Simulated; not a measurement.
**Sr: single points about a listed cell**

Aim: see how energy, forces, stress and gap of Sr answer to moves of single atoms, further strains and shifts, swapped elements. Nothing is relaxed unless a step says so.

Program: an electronic-structure code. Level of theory: DFT PBEsol, scalar-relativistic, plane waves, PAW. These are calculated values, not measurements.

## (1) Starting point

It takes space group C2/m (No. 12, monoclinic). The conventional cell has a = 7.487 Å, b = 4.327 Å, c = 10.877 Å, α = 90.00°, β = 103.42°, γ = 90.00°. Around Sr (site symmetry 2/m) lie 12 Sr at 4.32 to 4.33 Å. Sr (site symmetry m) has 12 Sr at 4.32 to 4.33 Å as nearest neighbours.

Cell or atoms stand a little off a more symmetric structure (R-3m at a tolerance of 0.3 Å), so results at this geometry aren't those of that ideal crystal.

Coordinates:

```xyz
3
Lattice="3.7437 -2.1636 0.0000 3.7437 2.1636 0.0000 -2.5249 0.0000 10.5802" Properties=species:S:1:pos:R:3 pbc="T T T"
Sr   -1.2625    0.0000    5.2901
Sr    1.2440    0.0000    1.7634
Sr    3.7186    0.0000    8.8167
```

The structure comes from the Materials Project (structure only).

## (2) One element swapped, cell strained: Sr → Be, first probe

The change: Be takes all sites of Sr, and lengths are scaled by 0.695 as a first guess of the size; strain xx, yy, zz, yz, xz, xy = -3.6, -6.9, +0.8, +0.0, -2.2, +0.0 %; atoms moved by 0.10 Å root mean square, at most 0.12 Å.

The input, input.yaml:

```yaml
crystal:
  lattice:
    - [2.5092292891, -1.4013304432, -0.0566226457]
    - [2.5092292891, 1.4013304432, -0.0566226457]
    - [-1.8523470682, 0.0, 7.4515262367]
  atoms:
    - { symbol: Be, position: [0.0, 0.0, 0.5] }
    - { symbol: Be, position: [0.2282262257, 0.2282262257, 0.1781591173] }
    - { symbol: Be, position: [0.7717737743, 0.7717737743, 0.8218408827] }
basis:
  ecutwfc: 420
kpoints:
  mp_grid: { grid: [8, 8, 4] }
hamiltonian:
  xc: pbesol
scf:
  occupations: { method: gaussian, width: 0.1 }
output:
  forces: true
  stress: true
  eigenvalues: true
```

Standard output, shortened:

```text
Warning: RAYON_NUM_THREADS=1 ignored (pool sized by the plan → 1); use --threads N
[...]
Pseudopotentials: kind: paw
Pseudopotential: Be, paw, valence charge 2, recommended cutoff 420 eV (normal), Be.paw
Functional definition: PBEsol
[...]
Crystal: 3 atoms, lattice volume = 52.109 Å³
Basis set: ecut = 420 eV, 1023 PW (Γ), exchange–correlation on 40×40×108 points (8 copies of the dense FFT grid, shifted against one another)
Bands: 7, of which v1, the nominal top of the filled ones, is band 3 counted from 1 (2 counted from 0)
Symmetry: 4 space group operations
Space group: C2/m (ITA 12), of the structure as read, at distance tolerance 3.7e-5 Å
k-points: 78 of 256
[...]
SCF iter   1: F=—  HF=-267.018852 eV  |F-HF|=—  |Δ(HF+E_count)|=         —  Δρ=2.06e-3  dr2=2.49e-3  ethr=1.77e-3  ⟨swp⟩=5.4  Hψ=4308  notcnv=0
[...]
SCF iter   6: F=-267.018345 eV  HF=-267.018345 eV  |F-HF|=8.34e-9  |Δ(HF+E_count)|=   3.51e-7  Δρ=2.92e-6  dr2=1.37e-8  ethr=1.67e-9  ⟨swp⟩=3.9  Hψ=1506  notcnv=0
[...]
SCF converged after 6 iterations
Free energy (F): -267.018345 eV
[...]
E sigma→0 (E₀):  -267.015684 eV
Entropy (-TS):   -0.005322 eV (-1.774 meV/atom)
Fermi energy:    2.199000 eV
[...]
--- Forces (eV/Å), atoms counted from 1 ---
  atom   1  Be     0.00000000     0.00000000     0.00000000
  atom   2  Be     0.03952790     0.00000000     0.14722395
  atom   3  Be    -0.03952790     0.00000000    -0.14722395
[...]
--- Stress (GPa, compression-positive) ---
      -24.436791       0.000000      -0.098250
        0.000000     -24.097306       0.000000
       -0.098250       0.000000     -23.959662
  P = ⅓ Tr σ = -24.1646 GPa (-241.646 kbar)
--- Band table (eV; the first three rows and the last of 78) ---
  k-point 0: bands = ["-4.9474", "-2.7400", "-2.4411", "4.1186", "4.6573", "12.0156", "12.1149"]
[...]
```

It took 1.8 s on 1 thread of an Arm CPU, shared host; peak memory 0.3 GiB.

## (3) Substitution of an element, cell strained: Sr → Be

input.yaml: that of step 2 with these lines changed.

```diff
@@ -12,3 +12,3 @@
 kpoints:
-  mp_grid: { grid: [8, 8, 4] }
+  mp_grid: { grid: [18, 18, 6] }
 hamiltonian:
```

Standard output, shortened:

```text
Warning: RAYON_NUM_THREADS=1 ignored (pool sized by the plan → 1); use --threads N
[...]
[... 3 set-up lines as earlier in the session ...]
[...]
Crystal: 3 atoms, lattice volume = 52.109 Å³
Basis set: ecut = 420 eV, 1023 PW (Γ), exchange–correlation on 40×40×108 points (8 copies of the dense FFT grid, shifted against one another)
Bands: 7, of which v1, the nominal top of the filled ones, is band 3 counted from 1 (2 counted from 0)
[... 2 set-up lines as earlier in the session ...]
k-points: 524 of 1944
[...]
SCF iter   1: F=—  HF=-267.019077 eV  |F-HF|=—  |Δ(HF+E_count)|=         —  Δρ=1.73e-3  dr2=1.79e-3  ethr=1.77e-3  ⟨swp⟩=5.3  Hψ=28832  notcnv=0
[...]
SCF iter   6: F=-267.018619 eV  HF=-267.018619 eV  |F-HF|=3.04e-9  |Δ(HF+E_count)|=   5.42e-8  Δρ=1.81e-6  dr2=4.69e-9  ethr=1.67e-9  ⟨swp⟩=3.7  Hψ=10973  notcnv=0
[...]
SCF converged after 6 iterations
Free energy (F): -267.018619 eV
[...]
E sigma→0 (E₀):  -267.015997 eV
Entropy (-TS):   -0.005243 eV (-1.748 meV/atom)
Fermi energy:    2.254671 eV
[...]
--- Forces (eV/Å), atoms counted from 1 ---
  atom   1  Be     0.00000000     0.00000000     0.00000000
  atom   2  Be     0.03559016     0.00000000     0.12771687
  atom   3  Be    -0.03559016     0.00000000    -0.12771687
[...]
--- Stress (GPa, compression-positive) ---
      -24.279105       0.000000       0.412720
        0.000000     -25.438260       0.000000
        0.412720       0.000000     -22.524516
  P = ⅓ Tr σ = -24.0806 GPa (-240.806 kbar)
--- Band table (eV; the first three rows and the last of 524) ---
  k-point 0: bands = ["-4.9491", "-2.7434", "-2.4381", "4.1188", "4.6558", "12.0176", "12.1099"]
[...]
```

Run time: 12 s. Hardware: 1 thread of an Arm CPU, shared host; peak memory 0.48 GiB.

## (4) A distortion of lower symmetry

What differs from the listed cell: strain xx, yy, zz, yz, xz, xy = -2.7, +3.8, -1.6, +0.0, -1.2, +0.0 %; atoms moved by 0.10 Å root mean square, at most 0.13 Å.

The input, input.yaml:

```yaml
crystal:
  lattice:
    - [3.6414247484, -2.2469128446, -0.0451495188]
    - [3.6414247484, 2.2469128446, -0.0451495188]
    - [-2.5835216572, 0.0, 10.4447062493]
  atoms:
    - { symbol: Sr, position: [0.017302839, 0.017302839, 0.5027530146] }
    - { symbol: Sr, position: [0.2206295034, 0.2206295034, 0.1642705775] }
    - { symbol: Sr, position: [0.7620676576, 0.7620676576, 0.8329764079] }
basis:
  ecutwfc: 420
kpoints:
  mp_grid: { grid: [12, 12, 4] }
hamiltonian:
  xc: pbesol
scf:
  occupations: { method: gaussian, width: 0.1 }
output:
  forces: true
  stress: true
  eigenvalues: true
```

Standard output, shortened:

```text
Warning: RAYON_NUM_THREADS=1 ignored (pool sized by the plan → 1); use --threads N
[...]
[... 1 set-up line as earlier in the session ...]
Pseudopotential: Sr, paw, valence charge 10, recommended cutoff 420 eV (normal), Sr.paw
[... 1 set-up line as earlier in the session ...]
[...]
Crystal: 3 atoms, lattice volume = 170.392 Å³
Basis set: ecut = 420 eV, 3343 PW (Γ), exchange–correlation on 60×60×144 points (8 copies of the dense FFT grid, shifted against one another)
Bands: 19, of which v1, the nominal top of the filled ones, is band 15 counted from 1 (14 counted from 0)
Symmetry: 2 space group operations
Space group: Cm (ITA 8), of the structure as read, at distance tolerance 5.5e-5 Å
k-points: 164 of 576 (time reversal used)
[...]
SCF iter   1: F=—  HF=-10476.576790 eV  |F-HF|=—  |Δ(HF+E_count)|=         —  Δρ=1.63e-3  dr2=7.72e-3  ethr=1.77e-3  ⟨swp⟩=8.5  Hψ=18325  notcnv=0
[...]
SCF iter   6: F=-10476.576495 eV  HF=-10476.576495 eV  |F-HF|=2.71e-9  |Δ(HF+E_count)|=   3.99e-8  Δρ=3.03e-6  dr2=2.70e-8  ethr=3.33e-10  ⟨swp⟩=7.8  Hψ=17054  notcnv=0
[...]
SCF converged after 6 iterations
Free energy (F): -10476.576495 eV
[...]
E sigma→0 (E₀):  -10476.566256 eV
Entropy (-TS):   -0.020479 eV (-6.826 meV/atom)
Fermi energy:    4.795497 eV
[...]
--- Forces (eV/Å), atoms counted from 1 ---
  atom   1  Sr    -0.05115716    -0.00000000    -0.05052357
  atom   2  Sr     0.06528111     0.00000000     0.05511397
  atom   3  Sr    -0.01412175    -0.00000000    -0.00458819
[...]
--- Stress (GPa, compression-positive) ---
       -0.668577      -0.000000       0.065291
       -0.000000      -1.375829      -0.000000
        0.065291      -0.000000      -0.629388
  P = ⅓ Tr σ = -0.8913 GPa (-8.913 kbar)
--- Band table (eV; the first three rows and the last of 164) ---
  k-point 0: bands = ["-31.8282", "-31.8163", "-31.7937", "-13.8694", "-13.8613", "-13.7586", "-13.7536", "-13.7523", "-13.7367", "-13.7212", "-13.7202", "-13.7130", "1.1567", "2.7200", "2.7495", "5.5529", "5.6271", "6.6378", "6.7590"]
[...]
```

Wall time 48 s (1 thread of an Arm CPU, shared host); peak memory 0.65 GiB.

## (5) A distortion of lower symmetry

Against the listed cell: strain xx, yy, zz, yz, xz, xy = -1.1, -2.3, -0.4, +0.0, -0.2, +0.0 %; atoms moved by 0.15 Å root mean square, at most 0.20 Å.

The input, input.yaml:

```yaml
crystal:
  lattice:
    - [3.7036082897, -2.1147364099, -0.0061022981]
    - [3.7036082897, 2.1147364099, -0.0061022981]
    - [-2.5151097785, 0.0, 10.5368689214]
  atoms:
    - { symbol: Sr, position: [-0.0267628952, -0.0267628952, 0.4924467714] }
    - { symbol: Sr, position: [0.2418353147, 0.2418353147, 0.1669916364] }
    - { symbol: Sr, position: [0.7849275805, 0.7849275805, 0.8405615922] }
basis:
  ecutwfc: 420
kpoints:
  mp_grid: { grid: [12, 12, 4] }
hamiltonian:
  xc: pbesol
scf:
  occupations: { method: gaussian, width: 0.1 }
output:
  forces: true
  stress: true
  eigenvalues: true
  populations: true
```

Standard output, shortened:

```text
Warning: RAYON_NUM_THREADS=1 ignored (pool sized by the plan → 1); use --threads N
[...]
[... 3 set-up lines as earlier in the session ...]
[...]
Crystal: 3 atoms, lattice volume = 164.988 Å³
Basis set: ecut = 420 eV, 3193 PW (Γ), exchange–correlation on 60×60×150 points (8 copies of the dense FFT grid, shifted against one another)
Bands: 19, of which v1, the nominal top of the filled ones, is band 15 counted from 1 (14 counted from 0)
[... 2 set-up lines as earlier in the session ...]
k-points: 164 of 576 (time reversal used)
[...]
SCF iter   1: F=—  HF=-10476.598456 eV  |F-HF|=—  |Δ(HF+E_count)|=         —  Δρ=1.76e-3  dr2=8.42e-3  ethr=1.77e-3  ⟨swp⟩=8.3  Hψ=18211  notcnv=0
[...]
SCF converged after 6 iterations
Free energy (F): -10476.597873 eV
[...]
E sigma→0 (E₀):  -10476.588394 eV
Entropy (-TS):   -0.018959 eV (-6.320 meV/atom)
Fermi energy:    4.995457 eV
[...]
--- Forces (eV/Å), atoms counted from 1 ---
  atom   1  Sr     0.07535315     0.00000000     0.15878461
  atom   2  Sr    -0.06305359     0.00000000    -0.01297886
  atom   3  Sr    -0.01230346    -0.00000000    -0.14580999
[...]
--- Stress (GPa, compression-positive) ---
       -0.754374      -0.000000      -0.008843
       -0.000000      -0.291156       0.000000
       -0.008843       0.000000      -0.600967
  P = ⅓ Tr σ = -0.5488 GPa (-5.488 kbar)
--- Band table (eV; the first three rows and the last of 164) ---
  k-point 0: bands = ["-31.5637", "-31.5537", "-31.4747", "-13.6006", "-13.5895", "-13.4832", "-13.4829", "-13.4775", "-13.4678", "-13.4234", "-13.3996", "-13.3924", "1.3239", "2.8275", "2.9064", "5.6203", "5.8142", "7.1517", "7.2068"]
[...]
--- Löwdin populations: 3 sites ---
  site symbol       q [e]
     0     Sr      9.5691
     1     Sr      9.5709
     2     Sr      9.5714
  spilling = 0.042954 (of n_electrons = 30.000000)
```

Run time: 49 s. Hardware: 1 thread of an Arm CPU, shared host; peak memory 0.64 GiB.

Per atom:

| atom | Löwdin electrons |
| --- | --- |
| Sr1 | 9.57 |
| Sr2 | 9.57 |
| Sr3 | 9.57 |

The Löwdin counts miss 1.29 of the 30 electrons, which the atomic orbitals do not span, so they are no charges.

Sizes of the forces (eV/Å): Sr1 0.18, Sr2 0.06, Sr3 0.15.

## (6) One atom moved

Against the listed cell: atom 3 (Sr) moved by 0.09 Å.

The input, input.yaml:

```yaml
crystal:
  lattice:
    - [3.7437411953, -2.1636345507, 0.0]
    - [3.7437411953, 2.1636345507, 0.0]
    - [-2.5249313947, 0.0, 10.5801523658]
  atoms:
    - { symbol: Sr, position: [0.0, 0.0, 0.5] }
    - { symbol: Sr, position: [0.22234435, 0.22234435, 0.16667078] }
    - { symbol: Sr, position: [0.7552246136, 0.7896805249, 0.8294408072] }
basis:
  ecutwfc: 420
kpoints:
  mp_grid: { grid: [12, 12, 4] }
hamiltonian:
  xc: pbesol
scf:
  occupations: { method: gaussian, width: 0.1 }
output:
  forces: true
  stress: true
  eigenvalues: true
```

Standard output, shortened:

```text
Warning: RAYON_NUM_THREADS=1 ignored (pool sized by the plan → 1); use --threads N
[...]
[... 3 set-up lines as earlier in the session ...]
[...]
Crystal: 3 atoms, lattice volume = 171.400 Å³
Basis set: ecut = 420 eV, 3369 PW (Γ), exchange–correlation on 60×60×150 points (8 copies of the dense FFT grid, shifted against one another)
Bands: 19, of which v1, the nominal top of the filled ones, is band 15 counted from 1 (14 counted from 0)
Symmetry: 1 space group operations
Space group: P1 (ITA 1), of the structure as read, at distance tolerance 5.6e-5 Å
k-points: 292 of 576 (time reversal used)
[...]
SCF iter   1: F=—  HF=-10476.592560 eV  |F-HF|=—  |Δ(HF+E_count)|=         —  Δρ=1.68e-3  dr2=8.55e-3  ethr=1.77e-3  ⟨swp⟩=8.3  Hψ=32111  notcnv=0
[...]
SCF iter   6: F=-10476.591923 eV  HF=-10476.591923 eV  |F-HF|=9.67e-9  |Δ(HF+E_count)|=   5.53e-8  Δρ=2.33e-6  dr2=1.94e-8  ethr=3.33e-10  ⟨swp⟩=7.9  Hψ=30284  notcnv=0
[...]
SCF converged after 6 iterations
Free energy (F): -10476.591923 eV
[...]
E sigma→0 (E₀):  -10476.582756 eV
Entropy (-TS):   -0.018334 eV (-6.111 meV/atom)
Fermi energy:    4.750146 eV
[...]
--- Forces (eV/Å), atoms counted from 1 ---
  atom   1  Sr    -0.00603545     0.01450595    -0.02710199
  atom   2  Sr    -0.00418976     0.00964315    -0.01442584
  atom   3  Sr     0.01022534    -0.02414950     0.04152802
[...]
--- Stress (GPa, compression-positive) ---
       -0.994719      -0.052427       0.022485
       -0.052427      -0.954557       0.004339
        0.022485       0.004339      -0.920789
  P = ⅓ Tr σ = -0.9567 GPa (-9.567 kbar)
--- Band table (eV; the first three rows and the last of 292) ---
  k-point 0: bands = ["-31.8813", "-31.8650", "-31.8431", "-13.9129", "-13.9008", "-13.8078", "-13.8055", "-13.7927", "-13.7894", "-13.7720", "-13.7669", "-13.7661", "1.1262", "2.6392", "2.6629", "5.4623", "5.5091", "6.9118", "6.9221"]
[...]
```

Run time: 66 s. Hardware: 1 thread of an Arm CPU, shared host; peak memory 0.94 GiB.

## (7) One element swapped, cell strained: Sr → Mg, first probe

The change: Mg takes all sites of Sr, and lengths are scaled by 0.834 as a first guess of the size; strain xx, yy, zz, yz, xz, xy = +6.6, -3.4, +4.7, +0.0, -0.8, +0.0 %; atoms moved by 0.15 Å root mean square, at most 0.18 Å.

The input, input.yaml:

```yaml
crystal:
  lattice:
    - [3.3271435499, -1.7433569275, -0.0259725789]
    - [3.3271435499, 1.7433569275, -0.0259725789]
    - [-2.3173618564, 0.0, 9.2526161873]
  atoms:
    - { symbol: Mg, position: [0.0, 0.0, 0.5] }
    - { symbol: Mg, position: [0.2088630534, 0.2088630534, 0.1502415461] }
    - { symbol: Mg, position: [0.7911369466, 0.7911369466, 0.8497584539] }
basis:
  ecutwfc: 420
kpoints:
  mp_grid: { grid: [6, 6, 2] }
hamiltonian:
  xc: pbesol
scf:
  occupations: { method: gaussian, width: 0.1 }
output:
  forces: true
  stress: true
  eigenvalues: true
```

Standard output, shortened:

```text
[...]
SCF converged after 6 iterations
Free energy (F): -5734.906538 eV
[...]
E sigma→0 (E₀):  -5734.903007 eV
Entropy (-TS):   -0.007062 eV (-2.354 meV/atom)
Fermi energy:    2.596445 eV
[...]
--- Forces (eV/Å), atoms counted from 1 ---
  atom   1  Mg     0.00000000     0.00000000     0.00000000
  atom   2  Mg     0.01978036    -0.00000000     0.04783895
  atom   3  Mg    -0.01978036     0.00000000    -0.04783895
[...]
--- Stress (GPa, compression-positive) ---
       -6.436894      -0.000000      -0.438863
       -0.000000      -6.692909       0.000000
       -0.438863       0.000000      -5.154111
  P = ⅓ Tr σ = -6.0946 GPa (-60.946 kbar)
--- Band table (eV; the first three rows and the last of 26) ---
  k-point 0: bands = ["-73.7315", "-73.6444", "-73.6441", "-40.6775", "-40.6733", "-40.6615", "-40.5898", "-40.5852", "-40.5840", "-40.5826", "-40.5793", "-40.5786", "-2.6672", "-1.0375", "-0.6984", "4.1838", "4.3701", "10.0628", "10.4552"]
[...]
```

It took 2.4 s on 1 thread of an Arm CPU, shared host; peak memory 0.33 GiB.

## (8) Substitution of an element, cell strained: Sr → Mg

input.yaml: that of step 7 with these lines changed.

```diff
@@ -12,3 +12,3 @@
 kpoints:
-  mp_grid: { grid: [6, 6, 2] }
+  mp_grid: { grid: [14, 14, 6] }
 hamiltonian:
@@ -21 +21,2 @@
   eigenvalues: true
+  populations: true
```

Standard output, shortened:

```text
Warning: RAYON_NUM_THREADS=1 ignored (pool sized by the plan → 1); use --threads N
[...]
[... 1 set-up line as earlier in the session ...]
Pseudopotential: Mg, paw, valence charge 10, recommended cutoff 420 eV (normal), Mg.paw
[... 1 set-up line as earlier in the session ...]
[...]
Crystal: 3 atoms, lattice volume = 107.128 Å³
Basis set: ecut = 420 eV, 2093 PW (Γ), exchange–correlation on 54×54×128 points (8 copies of the dense FFT grid, shifted against one another)
Bands: 19, of which v1, the nominal top of the filled ones, is band 15 counted from 1 (14 counted from 0)
[... 1 set-up line as earlier in the session ...]
Space group: C2/m (ITA 12), of the structure as read, at distance tolerance 4.7e-5 Å
k-points: 324 of 1176
[...]
SCF iter   1: F=—  HF=-5734.932329 eV  |F-HF|=—  |Δ(HF+E_count)|=         —  Δρ=1.17e-3  dr2=1.08e-3  ethr=1.77e-3  ⟨swp⟩=5.5  Hψ=27604  notcnv=0
[...]
Free energy (F): -5734.930715 eV
[...]
E sigma→0 (E₀):  -5734.926588 eV
Entropy (-TS):   -0.008254 eV (-2.751 meV/atom)
Fermi energy:    2.608880 eV
[...]
--- Forces (eV/Å), atoms counted from 1 ---
  atom   1  Mg     0.00000000     0.00000000     0.00000000
  atom   2  Mg     0.03236834    -0.00000000     0.05660231
  atom   3  Mg    -0.03236834     0.00000000    -0.05660231
[...]
--- Stress (GPa, compression-positive) ---
       -6.653996      -0.000000      -0.062860
       -0.000000      -5.830476       0.000000
       -0.062860       0.000000      -6.144630
  P = ⅓ Tr σ = -6.2097 GPa (-62.097 kbar)
--- Band table (eV; the first three rows and the last of 324) ---
  k-point 0: bands = ["-73.7306", "-73.6602", "-73.6599", "-40.6777", "-40.6707", "-40.6603", "-40.6052", "-40.6016", "-40.6007", "-40.6001", "-40.5935", "-40.5928", "-2.6706", "-1.0329", "-0.7016", "4.1828", "4.3707", "10.0536", "10.4570"]
[...]
--- Löwdin populations: 3 sites ---
  site symbol       q [e]
     0     Mg      9.5531
     1     Mg      9.5436
     2     Mg      9.5436
  spilling = 0.045323 (of n_electrons = 30.000000)
```

Wall time 33 s (1 thread of an Arm CPU, shared host); peak memory 0.67 GiB.

Site by site:

| atom | Löwdin electrons |
| --- | --- |
| Mg1 | 9.55 |
| Mg2 | 9.54 |
| Mg3 | 9.54 |

The Löwdin counts miss 1.36 of the 30 electrons, which the atomic orbitals do not span, so they are no charges.

## (9) Summary of results

```
step                                                case  energy (meV/atom)  pressure (GPa)  largest force (eV/Å)  gap on the mesh (eV)
   3  substitution of an element, cell strained: Sr → Be                n/a           -24.1                  0.13                  0.00
   4                      a distortion of lower symmetry               +0.0            -0.9                  0.09                  0.00
   5                      a distortion of lower symmetry               -7.4            -0.5                  0.18                  0.00
   6                                      one atom moved               -5.5            -1.0                  0.05                  0.00
   8  substitution of an element, cell strained: Sr → Mg                n/a            -6.2                  0.07                  0.00
```

Energies are counted from step 4, with the smearing taken to zero. Other atoms or functionals have another zero of energy (n/a). A gap of 0.00 means none on the mesh at this level.

Among the distorted cells of the listed formula and level the largest force, 0.18 eV/Å, acts on Sr1 in step 5. The distorted cells of the listed formula and level show no gap on the mesh.
